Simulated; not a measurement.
# Ge5I3: what a guessed cell relaxes into, part 3 of 4

Where does this trial cell of Ge5I3 go when cell and atoms are let free?

DFT PBE, scalar-relativistic, plane waves, PAW. The steps go on from the part before.

**4. Relaxation on the finer mesh**

The end of the coarse run is made exact in the group found at a tolerance of 0.06 Å and reduced to its primitive cell.

The input, input.yaml:

```yaml
crystal:
  lattice:
    - [3.9046546574, -5.1675488171, 0.0]
    - [3.9046546574, 5.1675488171, 0.0]
    - [0.0, 0.0, 5.3254470189]
  atoms:
    - { symbol: Ge, position: [0.5, 0.5, 0.0] }
    - { symbol: Ge, position: [0.5, 0.0, 0.0] }
    - { symbol: Ge, position: [0.0, 0.5, 0.0] }
    - { symbol: Ge, position: [0.3335238294, 0.3335238294, 0.5] }
    - { symbol: Ge, position: [0.6664761706, 0.6664761706, 0.5] }
    - { symbol: I, position: [0.0, 0.0, 0.0] }
    - { symbol: I, position: [0.2370871717, 0.7629128283, 0.5] }
    - { symbol: I, position: [0.7629128283, 0.2370871717, 0.5] }
basis:
  ecutwfc: 420
kpoints:
  mp_grid: { grid: [6, 6, 8] }
hamiltonian:
  xc: pbe
scf:
  occupations: { method: gaussian, width: 0.1 }
output:
  forces: true
  stress: true
  eigenvalues: true
relax:
  adjacent_minimum: "off"
  f_tol: 0.01
  max_steps: 80
  cell: { stress_tol: 0.05 }
```

Launch:

```
$ dft run input.yaml --threads 1 --pin off --max-ram 2560MiB --backend cpu --events-out ev --progress --plain --runs-dir out
```

The program printed:

```text
Warning: RAYON_NUM_THREADS=1 ignored (pool sized by the plan → 1); use --threads N
Engine: dft, aarch64-unknown-linux-gnu
Pseudopotentials: kind: paw
Pseudopotential: Ge, paw, valence charge 14, recommended cutoff 420 eV (normal), Ge.paw
Pseudopotential: I, paw, valence charge 17, recommended cutoff 420 eV (normal), I.paw
Functional definition: PBE
  parameter kappa = 0.804
  parameter beta = 0.06672455060314922
  exchange = pbe_x(kappa = kappa, mu = beta*pi^2/3)
  correlation = pbe_c(beta = beta)
Crystal: 8 atoms, lattice volume = 214.908 Å³
Basis set: ecut = 420 eV, 4169 PW (Γ), exchange–correlation on 90×90×72 points (8 copies of the dense FFT grid, shifted against one another)
Bands: 73, of which v1, the nominal top of the filled ones, is band 61 counted from 1 (60 counted from 0)
Symmetry: 8 space group operations
Space group: Cmmm (ITA 65), of the structure as read, at distance tolerance 6.0e-5 Å
k-points: 65 of 288
Non-local potential: Ge, projectors of the file, l = 0: 2, l = 1: 2, l = 2: 3, l = 3: 1
Non-local potential: I, projectors of the file, l = 0: 2, l = 1: 2, l = 2: 2, l = 3: 2
PAW form: soft (Blöchl's): semilocal exchange-correlation on the pseudo side does not see the compensation charge
PAW one-centre angular grid: Ge, 590 points (default); XC on 64 Gauss nodes
PAW one-centre angular grid: I, 590 points (default); XC on 64 Gauss nodes
Initial density: superposition of atomic densities (neutral atoms: chi_scale 0, normalization atom), corrected by the library's trained network
Initial wavefunctions: pseudopotential atomic-orbital guess
Functional: x = pbe(κ = 0.804, μ = 0.2195149727645171), c = pbe(β = 0.06672455060314922)
SCF iter   1: F=—  HF=-44010.633629 eV  |F-HF|=—  |Δ(HF+E_count)|=         —  Δρ=3.62e-3  dr2=1.09e-1  ethr=1.77e-3  ⟨swp⟩=8.8  Hψ=19303  notcnv=0  defer=7
preconditioner: auto → Kerker (q_TF=auto, 2.479 Å⁻¹)  [metal: Δε(μ)=0.021 eV  Ē_g=8.288 eV  σ=0.100 eV  W_gap=0.11  n_scr=54 (ndim 8)  ℏωp=16.2 eV  f_vac=0.003  D(μ)=3.51/eV (n_scr^D=22)]
SCF iter   2: F=—  HF=-44010.616208 eV  |F-HF|=—  |Δ(HF+E_count)|=   1.74e-2  Δρ=2.15e-3  dr2=4.12e-2  ethr=9.01e-5  ⟨swp⟩=1.4  Hψ=5498  notcnv=0  defer=10
SCF iter   3: F=—  HF=-44010.608251 eV  |F-HF|=—  |Δ(HF+E_count)|=   7.96e-3  Δρ=5.43e-4  dr2=1.27e-3  ethr=3.40e-5  ⟨swp⟩=2.0  Hψ=5398  notcnv=0  defer=10
SCF iter   4: F=—  HF=-44010.607785 eV  |F-HF|=—  |Δ(HF+E_count)|=   4.66e-4  Δρ=2.79e-4  dr2=3.93e-4  ethr=1.05e-6  ⟨swp⟩=2.0  Hψ=7555  notcnv=0  defer=10
SCF iter   5: F=—  HF=-44010.607781 eV  |F-HF|=—  |Δ(HF+E_count)|=   4.51e-6  Δρ=1.29e-4  dr2=6.43e-5  ethr=3.25e-7  ⟨swp⟩=2.0  Hψ=8377  notcnv=0  defer=10
SCF iter   6: F=—  HF=-44010.607799 eV  |F-HF|=—  |Δ(HF+E_count)|=   1.82e-5  Δρ=6.77e-5  dr2=1.55e-5  ethr=5.32e-8  ⟨swp⟩=2.0  Hψ=8420  notcnv=0  defer=31
SCF iter   7: F=—  HF=-44010.607797 eV  |F-HF|=—  |Δ(HF+E_count)|=   2.30e-6  Δρ=2.30e-5  dr2=1.51e-6  ethr=1.28e-8  ⟨swp⟩=2.0  Hψ=8425  notcnv=0  defer=31
SCF iter   8: F=—  HF=-44010.607797 eV  |F-HF|=—  |Δ(HF+E_count)|=   2.57e-7  Δρ=1.06e-5  dr2=3.72e-7  ethr=1.25e-9  ⟨swp⟩=2.0  Hψ=8447  notcnv=0  defer=33
SCF iter   9: F=—  HF=-44010.607796 eV  |F-HF|=—  |Δ(HF+E_count)|=   1.96e-7  Δρ=4.38e-6  dr2=1.04e-7  ethr=8.26e-11  ⟨swp⟩=11.1  Hψ=20853  notcnv=0
SCF iter  10: F=-44010.607796 eV  HF=-44010.607796 eV  |F-HF|=5.32e-9  |Δ(HF+E_count)|=   1.81e-8  Δρ=2.17e-6  dr2=1.97e-8  ethr=8.26e-11  ⟨swp⟩=4.0  Hψ=14498  notcnv=0
SCF 1 converged in 10 iterations: F = -44010.607796 eV  dr2 = 1.97e-8
relax step   1: F+E_penalty+E_count = -44010.60779635 eV  Δ(F+E_penalty+E_count) = +0.000e0 eV  max|allowed force component| = 2.118e-1 eV/Å  Δτ_max = 0.0000 Å  P = -0.050 GPa  Ω = 214.908 Å³  (10 SCF iters, dr2 threshold 1.00e-7 eV, accepted)
Crystal: 8 atoms, lattice volume = 214.016 Å³
Initial density: handed on by an earlier stage of this run
Initial wavefunctions: those handed on with the density
iter 1 solved again at ethr=6.47e-6 eV; its pass at ethr=3.10e-3 eV (dr2=7.82e-3 eV) is discarded
SCF iter   1: F=—  HF=-44010.615959 eV  |F-HF|=—  |Δ(HF+E_count)|=         —  Δρ=1.25e-3  dr2=7.95e-3  ethr=6.47e-6  ⟨swp⟩=2.0  Hψ=17661  notcnv=0
preconditioner: auto → Kerker (q_TF=auto, 2.481 Å⁻¹)  [metal: Δε(μ)=0.015 eV  Ē_g=8.276 eV  σ=0.100 eV  W_gap=0.08  n_scr=54 (ndim 8)  ℏωp=16.3 eV  f_vac=0.003  D(μ)=3.59/eV (n_scr^D=22)]
SCF iter   2: F=—  HF=-44010.614702 eV  |F-HF|=—  |Δ(HF+E_count)|=   1.26e-3  Δρ=6.62e-4  dr2=2.37e-3  ethr=6.47e-6  ⟨swp⟩=1.0  Hψ=4746  notcnv=0
SCF iter   3: F=—  HF=-44010.614219 eV  |F-HF|=—  |Δ(HF+E_count)|=   4.83e-4  Δρ=1.31e-4  dr2=4.21e-5  ethr=1.96e-6  ⟨swp⟩=2.0  Hψ=6459  notcnv=0
SCF iter   4: F=—  HF=-44010.614249 eV  |F-HF|=—  |Δ(HF+E_count)|=   2.99e-5  Δρ=6.06e-5  dr2=1.46e-5  ethr=3.48e-8  ⟨swp⟩=2.0  Hψ=7715  notcnv=0
SCF iter   5: F=—  HF=-44010.614247 eV  |F-HF|=—  |Δ(HF+E_count)|=   1.75e-6  Δρ=2.40e-5  dr2=3.57e-6  ethr=1.21e-8  ⟨swp⟩=2.1  Hψ=6991  notcnv=0
SCF iter   6: F=-44010.614246 eV  HF=-44010.614246 eV  |F-HF|=3.04e-7  |Δ(HF+E_count)|=   5.63e-7  Δρ=8.28e-6  dr2=4.59e-7  ethr=6.61e-10  ⟨swp⟩=4.7  Hψ=20503  notcnv=0
SCF 2 converged in 6 iterations: F = -44010.614246 eV  dr2 = 4.59e-7
relax step   2: F+E_penalty+E_count = -44010.61424601 eV  Δ(F+E_penalty+E_count) = -6.450e-3 eV  max|allowed force component| = 7.100e-2 eV/Å  Δτ_max = 0.0217 Å  P = -0.044 GPa  Ω = 214.016 Å³  energy of the carried Pulay correction = +1.276e-4 eV  (6 SCF iters, dr2 threshold 8.00e-7 eV, accepted)
Crystal: 8 atoms, lattice volume = 213.057 Å³
Basis set: ecut = 420 eV, 4137 PW (Γ), exchange–correlation on 90×90×72 points (8 copies of the dense FFT grid, shifted against one another)
iter 1 solved again at ethr=2.31e-6 eV; its pass at ethr=3.10e-3 eV (dr2=2.79e-3 eV) is discarded
SCF iter   1: F=—  HF=-44010.616234 eV  |F-HF|=—  |Δ(HF+E_count)|=         —  Δρ=7.84e-4  dr2=2.83e-3  ethr=2.31e-6  ⟨swp⟩=2.3  Hψ=21246  notcnv=0
preconditioner: auto → Kerker (q_TF=auto, 2.483 Å⁻¹)  [metal: Δε(μ)=0.001 eV  Ē_g=8.278 eV  σ=0.100 eV  W_gap=0.01  n_scr=54 (ndim 8)  ℏωp=16.3 eV  f_vac=0.002  D(μ)=3.50/eV (n_scr^D=22)]
SCF iter   2: F=—  HF=-44010.615774 eV  |F-HF|=—  |Δ(HF+E_count)|=   4.60e-4  Δρ=4.03e-4  dr2=8.04e-4  ethr=2.31e-6  ⟨swp⟩=1.1  Hψ=4753  notcnv=0
SCF iter   3: F=—  HF=-44010.615603 eV  |F-HF|=—  |Δ(HF+E_count)|=   1.71e-4  Δρ=9.55e-5  dr2=3.30e-5  ethr=6.65e-7  ⟨swp⟩=2.0  Hψ=7098  notcnv=0
SCF iter   4: F=—  HF=-44010.615625 eV  |F-HF|=—  |Δ(HF+E_count)|=   2.14e-5  Δρ=4.18e-5  dr2=9.01e-6  ethr=2.73e-8  ⟨swp⟩=2.0  Hψ=7709  notcnv=0
SCF iter   5: F=—  HF=-44010.615624 eV  |F-HF|=—  |Δ(HF+E_count)|=   4.86e-7  Δρ=1.75e-5  dr2=1.82e-6  ethr=7.45e-9  ⟨swp⟩=2.1  Hψ=7063  notcnv=0
SCF iter   6: F=-44010.615624 eV  HF=-44010.615624 eV  |F-HF|=9.95e-8  |Δ(HF+E_count)|=   1.72e-7  Δρ=6.81e-6  dr2=2.57e-7  ethr=2.60e-10  ⟨swp⟩=4.5  Hψ=23080  notcnv=0
SCF 3 converged in 6 iterations: F = -44010.615624 eV  dr2 = 2.57e-7
relax step   3: F+E_penalty+E_count = -44010.61562380 eV  Δ(F+E_penalty+E_count) = -1.378e-3 eV  max|allowed force component| = 3.725e-2 eV/Å  Δτ_max = 0.0160 Å  P = -0.037 GPa  Ω = 213.057 Å³  energy of the carried Pulay correction = +2.654e-4 eV  (6 SCF iters, dr2 threshold 3.15e-7 eV, accepted)
[... 10 lines left out ...]
relax step   4: F+E_penalty+E_count = -44010.61597152 eV  Δ(F+E_penalty+E_count) = -3.477e-4 eV  max|allowed force component| = 3.210e-3 eV/Å  Δτ_max = 0.0077 Å  P = +0.024 GPa  Ω = 212.848 Å³  energy of the carried Pulay correction = +2.956e-4 eV  (6 SCF iters, dr2 threshold 8.67e-8 eV, accepted)
[... 10 lines left out ...]
relax step   5: F+E_penalty+E_count = -44010.61607188 eV  Δ(F+E_penalty+E_count) = -1.004e-4 eV  max|allowed force component| = 3.769e-3 eV/Å  Δτ_max = 0.0020 Å  P = +0.021 GPa  Ω = 212.893 Å³  energy of the carried Pulay correction = +2.891e-4 eV  (6 SCF iters, dr2 threshold 1.28e-8 eV, accepted)
[... 13 lines left out ...]
relax step   6: F+E_penalty+E_count = -44010.61635392 eV  Δ(F+E_penalty+E_count) = -2.820e-4 eV  max|allowed force component| = 7.326e-4 eV/Å  Δτ_max = 0.0121 Å  P = +0.013 GPa  Ω = 213.211 Å³  energy of the carried Pulay correction = +2.433e-4 eV  (8 SCF iters, dr2 threshold 1.01e-8 eV, accepted)
Initial wavefunctions: pseudopotential atomic-orbital guess (no wavefunctions were taken with the density)
iter 1 solved again at ethr=1.21e-7 eV; its pass at ethr=3.10e-3 eV (dr2=1.46e-4 eV) is discarded
SCF iter   1: F=—  HF=-44010.613466 eV  |F-HF|=—  |Δ(HF+E_count)|=         —  Δρ=3.35e-4  dr2=5.07e-6  ethr=1.21e-7  ⟨swp⟩=3.3  Hψ=32088  notcnv=0
preconditioner: auto → Kerker (q_TF=auto, 2.482 Å⁻¹)  [metal: Δε(μ)=0.032 eV  Ē_g=8.283 eV  σ=0.100 eV  W_gap=0.18  n_scr=54 (ndim 8)  ℏωp=16.3 eV  f_vac=0.003  D(μ)=3.44/eV (n_scr^D=22)]
SCF iter   2: F=—  HF=-44010.615432 eV  |F-HF|=—  |Δ(HF+E_count)|=   1.97e-3  Δρ=1.70e-4  dr2=1.30e-6  ethr=4.19e-9  ⟨swp⟩=2.0  Hψ=5889  notcnv=0
SCF iter   3: F=—  HF=-44010.616089 eV  |F-HF|=—  |Δ(HF+E_count)|=   6.57e-4  Δρ=3.88e-6  dr2=5.59e-9  ethr=1.07e-9  ⟨swp⟩=2.0  Hψ=5589  notcnv=0
SCF iter   4: F=—  HF=-44010.616089 eV  |F-HF|=—  |Δ(HF+E_count)|=   2.81e-7  Δρ=8.69e-7  dr2=3.06e-9  ethr=4.62e-12  ⟨swp⟩=3.0  Hψ=8711  notcnv=0
SCF iter   5: F=—  HF=-44010.616089 eV  |F-HF|=—  |Δ(HF+E_count)|=  1.31e-10  Δρ=4.85e-7  dr2=1.44e-9  ethr=2.53e-12  ⟨swp⟩=2.0  Hψ=6186  notcnv=0
SCF iter   6: F=—  HF=-44010.616089 eV  |F-HF|=—  |Δ(HF+E_count)|=  2.33e-10  Δρ=2.24e-7  dr2=2.64e-10  ethr=1.19e-12  ⟨swp⟩=2.0  Hψ=7692  notcnv=0
SCF iter   7: F=-44010.616089 eV  HF=-44010.616089 eV  |F-HF|=2.18e-11  |Δ(HF+E_count)|=  4.37e-11  Δρ=1.00e-7  dr2=5.33e-11  ethr=1.00e-12  ⟨swp⟩=6.2  Hψ=17986  notcnv=0
SCF 7 converged in 7 iterations: F = -44010.616089 eV  dr2 = 5.33e-11
relax step   7: F+E_penalty+E_count = -44010.61608879 eV  Δ(F+E_penalty+E_count) = +2.651e-4 eV  max|allowed force component| = 7.401e-4 eV/Å  Δτ_max = 0.0000 Å  P = +0.013 GPa  Ω = 213.211 Å³  stress off target by 2.13e-2 GPa  SCF on the basis re-selected at this cell (its energy is not comparable with the rows above)  (7 SCF iters)
basis re-selected at this cell: Δ(F+E_penalty+E_count) = +2.651e-4 eV, ΔP = +0.000 GPa vs the last step (what re-selecting the basis moved, of the pressure what is left beyond the Pulay correction that the steps carried, after the strain that the cell walked since its last selection, with what the two solves' SCF thresholds leave and, on support functions, any second-order correction that the steps lacked; it is no measure of the basis error at this ecutwfc). This SCF's stress stands 2.13e-2 GPa from its target on what of the cell is left free (relax.cell.stress_tol is 5.00e-2 GPa) and its largest allowed force component is 7.40e-4 eV/Å (relax.f_tol is 1.00e-2 eV/Å): within both
SCF converged after 7 iterations
Free energy (F): -44010.616089 eV
Harris-Foulkes:  -44010.616089 eV  (|F-HF|=2.18e-11)
Internal energy: -44010.598908 eV  (E = F + TS)
E sigma→0 (E₀):  -44010.607499 eV
Entropy (-TS):   -0.017180 eV (-2.148 meV/atom)
Fermi energy:    8.965494 eV
--- Per-component energies (eV) ---
  E_band       = -1761.372838
  E_kinetic    = 1109.815479
  E_local      = -16764.292366  (includes V_loc(G=0)·N_el)
  E_nonlocal   = 1793.098577
  E_hartree    = 7781.711706
  E_xc         = -758.155581
  E_vxc        = -702.584590  (∫ρ·V_xc dr)
  E_paw        = -24518.859867  (= ΣΔE_a)
  E_vpaw       = -2760.834734  (= ΣTr[D̂ρ^β])
  E_aug_tail   = 0.001414  (compensation charges beyond the density's cutoff)
  E_ewald      = -12653.918270
  E_smearing   = -0.017180  (= −TS)
  E_closure    = 0.000000  (closes the sum)
  Σ components = -44010.616089   (vs F -44010.616089, Δ=0.00e0)
--- Forces (eV/Å), atoms counted from 1 ---
  atom   1  Ge     0.00000000     0.00000000     0.00000000
  atom   2  Ge    -0.00000000     0.00000000     0.00000000
  atom   3  Ge     0.00000000    -0.00000000     0.00000000
  atom   4  Ge     0.00013693    -0.00000000     0.00000000
  atom   5  Ge    -0.00013693     0.00000000    -0.00000000
  atom   6  I     -0.00000000     0.00000000     0.00000000
  atom   7  I      0.00000000     0.00074007    -0.00000000
  atom   8  I     -0.00000000    -0.00074007     0.00000000
  max |Σ_I F_I| component: 2.71e-20 eV/Å
--- Stress (GPa, compression-positive) ---
        0.021294      -0.000000       0.000000
       -0.000000       0.003828      -0.000000
        0.000000      -0.000000       0.014490
  P = ⅓ Tr σ = 0.0132 GPa (0.132 kbar)
--- Band table (eV; the first three rows and the last of 65) ---
  k-point 0: bands = ["-36.9412", "-36.9391", "-36.9370", "-36.9369", "-36.9365", "-36.9365", "-36.9325", "-36.9324", "-36.9323", "-36.9323", "-36.3229", "-36.3188", "-36.2568", "-36.2238", "-36.2101", "-16.3817", "-16.3811", "-16.3796", "-16.3788", "-16.3055", "-16.3022", "-16.3012", "-16.3008", "-16.2780", "-16.2768", "-15.8665", "-15.8345", "-15.8289", "-15.8249", "-15.8184", "-15.7815", "-15.7801", "-15.7514", "-15.7088", "-15.6801", "-15.5517", "-15.5514", "-15.5337", "-15.5242", "-15.5218", "-5.3391", "-4.3987", "-3.7089", "-0.8544", "0.6312", "1.1737", "1.6667", "3.4382", "3.4629", "3.5767", "5.0340", "5.2863", "5.3212", "5.3418", "5.5786", "6.6525", "6.6826", "7.0261", "7.2818", "8.3676", "9.1901", "9.2701", "9.3175", "10.9645", "11.7948", "11.8368", "11.8592", "12.4084", "12.8368", "12.9277", "13.3577", "13.3755", "14.5038"]
  k-point 1: bands = ["-36.9412", "-36.9391", "-36.9370", "-36.9369", "-36.9365", "-36.9365", "-36.9325", "-36.9324", "-36.9323", "-36.9323", "-36.3229", "-36.3188", "-36.2568", "-36.2238", "-36.2101", "-16.3816", "-16.3811", "-16.3796", "-16.3787", "-16.3055", "-16.3022", "-16.3013", "-16.3008", "-16.2780", "-16.2768", "-15.8662", "-15.8349", "-15.8290", "-15.8247", "-15.8185", "-15.7815", "-15.7798", "-15.7527", "-15.7083", "-15.6809", "-15.5518", "-15.5514", "-15.5338", "-15.5234", "-15.5207", "-5.2990", "-4.3882", "-3.7438", "-0.8052", "0.6891", "0.9271", "1.7170", "3.1633", "3.4866", "3.9978", "4.6229", "4.7032", "5.1335", "5.2517", "6.1609", "6.5710", "7.0956", "7.2047", "7.3103", "8.7441", "8.8382", "9.3212", "10.0628", "11.0463", "11.5407", "11.7394", "11.8154", "12.4757", "12.7068", "13.2197", "13.4484", "13.5343", "14.2979"]
  k-point 2: bands = ["-36.9412", "-36.9391", "-36.9370", "-36.9369", "-36.9365", "-36.9365", "-36.9325", "-36.9324", "-36.9323", "-36.9323", "-36.3229", "-36.3188", "-36.2568", "-36.2238", "-36.2101", "-16.3815", "-16.3812", "-16.3796", "-16.3787", "-16.3055", "-16.3022", "-16.3013", "-16.3008", "-16.2780", "-16.2767", "-15.8655", "-15.8360", "-15.8292", "-15.8243", "-15.8186", "-15.7815", "-15.7792", "-15.7560", "-15.7070", "-15.6828", "-15.5522", "-15.5512", "-15.5342", "-15.5215", "-15.5180", "-5.1905", "-4.3625", "-3.8425", "-0.6660", "0.4871", "0.8485", "1.8523", "2.6484", "3.5622", "4.0588", "4.0707", "4.3658", "4.9515", "5.3397", "6.1355", "6.4835", "7.5682", "7.8679", "7.9547", "8.3925", "9.3887", "9.8838", "10.9819", "10.9906", "11.3020", "11.6216", "11.8673", "12.4805", "12.7245", "13.0668", "13.4441", "13.8866", "14.2142"]
  k-point 64: bands = ["-36.9412", "-36.9391", "-36.9370", "-36.9369", "-36.9366", "-36.9365", "-36.9325", "-36.9324", "-36.9323", "-36.9323", "-36.3229", "-36.3188", "-36.2568", "-36.2238", "-36.2101", "-16.3814", "-16.3813", "-16.3797", "-16.3787", "-16.3052", "-16.3022", "-16.3013", "-16.3010", "-16.2774", "-16.2761", "-15.8643", "-15.8377", "-15.8291", "-15.8239", "-15.8189", "-15.7815", "-15.7780", "-15.7607", "-15.7049", "-15.6860", "-15.5529", "-15.5517", "-15.5347", "-15.5190", "-15.5145", "-4.7951", "-4.4561", "-3.9332", "-0.6926", "-0.2204", "0.5919", "0.8077", "1.3534", "4.8704", "5.0869", "5.1439", "5.2064", "6.1785", "6.4432", "6.6660", "7.0947", "7.5076", "8.6340", "8.6650", "8.6901", "8.6940", "9.0738", "9.4734", "9.8013", "10.0906", "10.3752", "10.7941", "11.2108", "11.4702", "11.5061", "12.0123", "13.4404", "14.4198"]
--- Relaxed structure (6 steps of the walk, 6 accepted, 1 SCFs on fresh bases) ---
  F+E_penalty+E_count = -44010.61608879 eV   max|allowed force component| = 7.401e-4 eV/Å   (the final SCF, on the basis selected at the relaxed cell)
  cell:  # Å, volume = 213.2109 Å³
    - [3.8923057854584107, -5.216048502857057, 3.491649073651017e-32]
    - [3.8923057854584107, 5.216048502857057, 2.7605773447843204e-32]
    - [4.2636165631757945e-32, -3.7670507787095376e-33, 5.250864207885319]
  atoms:
    - { symbol: Ge, position: [0.5, 0.5, -6.842277657836021e-49] }
    - { symbol: Ge, position: [0.5, -5.551115123125783e-17, -6.842277657836021e-49] }
    - { symbol: Ge, position: [-5.551115123125783e-17, 0.5, -3.4211388289180104e-49] }
    - { symbol: Ge, position: [0.3287766232967426, 0.3287766232967426, 0.5] }
    - { symbol: Ge, position: [0.6712233767032576, 0.6712233767032576, 0.5] }
    - { symbol: I, position: [-3.147146386593651e-20, 3.147146386593657e-20, -9.273015376718553e-69] }
    - { symbol: I, position: [0.23939601007595762, 0.7606039899240422, 0.5] }
    - { symbol: I, position: [0.7606039899240422, 0.23939601007595762, 0.5] }
```

Run time: 18 min. Hardware: 1 thread of Arm Neoverse N1, shared host; peak memory 0.93 GiB.

The steps of the relaxation:

| step | E - E(step 1) (eV/cell) | largest force component (eV/Å) | pressure (GPa) | volume (Å³) |
| --- | --- | --- | --- | --- |
| 1 | 0.0000 | 0.2118 | -0.05 | 214.91 |
| 2 | -0.0065 | 0.0710 | -0.04 | 214.02 |
| 3 | -0.0078 | 0.0373 | -0.04 | 213.06 |
| 4 | -0.0082 | 0.0032 | 0.02 | 212.85 |
| 5 | -0.0083 | 0.0038 | 0.02 | 212.89 |
| 6 | -0.0086 | 0.0007 | 0.01 | 213.21 |
| 7 | -0.0083 | 0.0007 | 0.01 | 213.21 |

Step 1 is the start. Step 7 repeats the geometry before it on a plane-wave basis chosen anew for that cell, so its energy need not be comparable with the rows above.

Lengths and angles in the start's conventional setting:

|  | before | after | change |
| --- | --- | --- | --- |
| a (Å) | 7.809 | 7.785 | -0.3 % |
| b (Å) | 10.335 | 10.432 | +0.9 % |
| c (Å) | 5.325 | 5.251 | -1.4 % |
| volume (Å³/atom) | 26.86 | 26.65 | -0.8 % |
| shortest distance (Å) | 2.600 | 2.666 | +2.5 % |
| space group (0.01 Å) | Cmmm | Cmmm | same |

The run keeps the 8 symmetry operations of the start, so it could not have lowered the symmetry.

(Continued in part 4 of 4.)
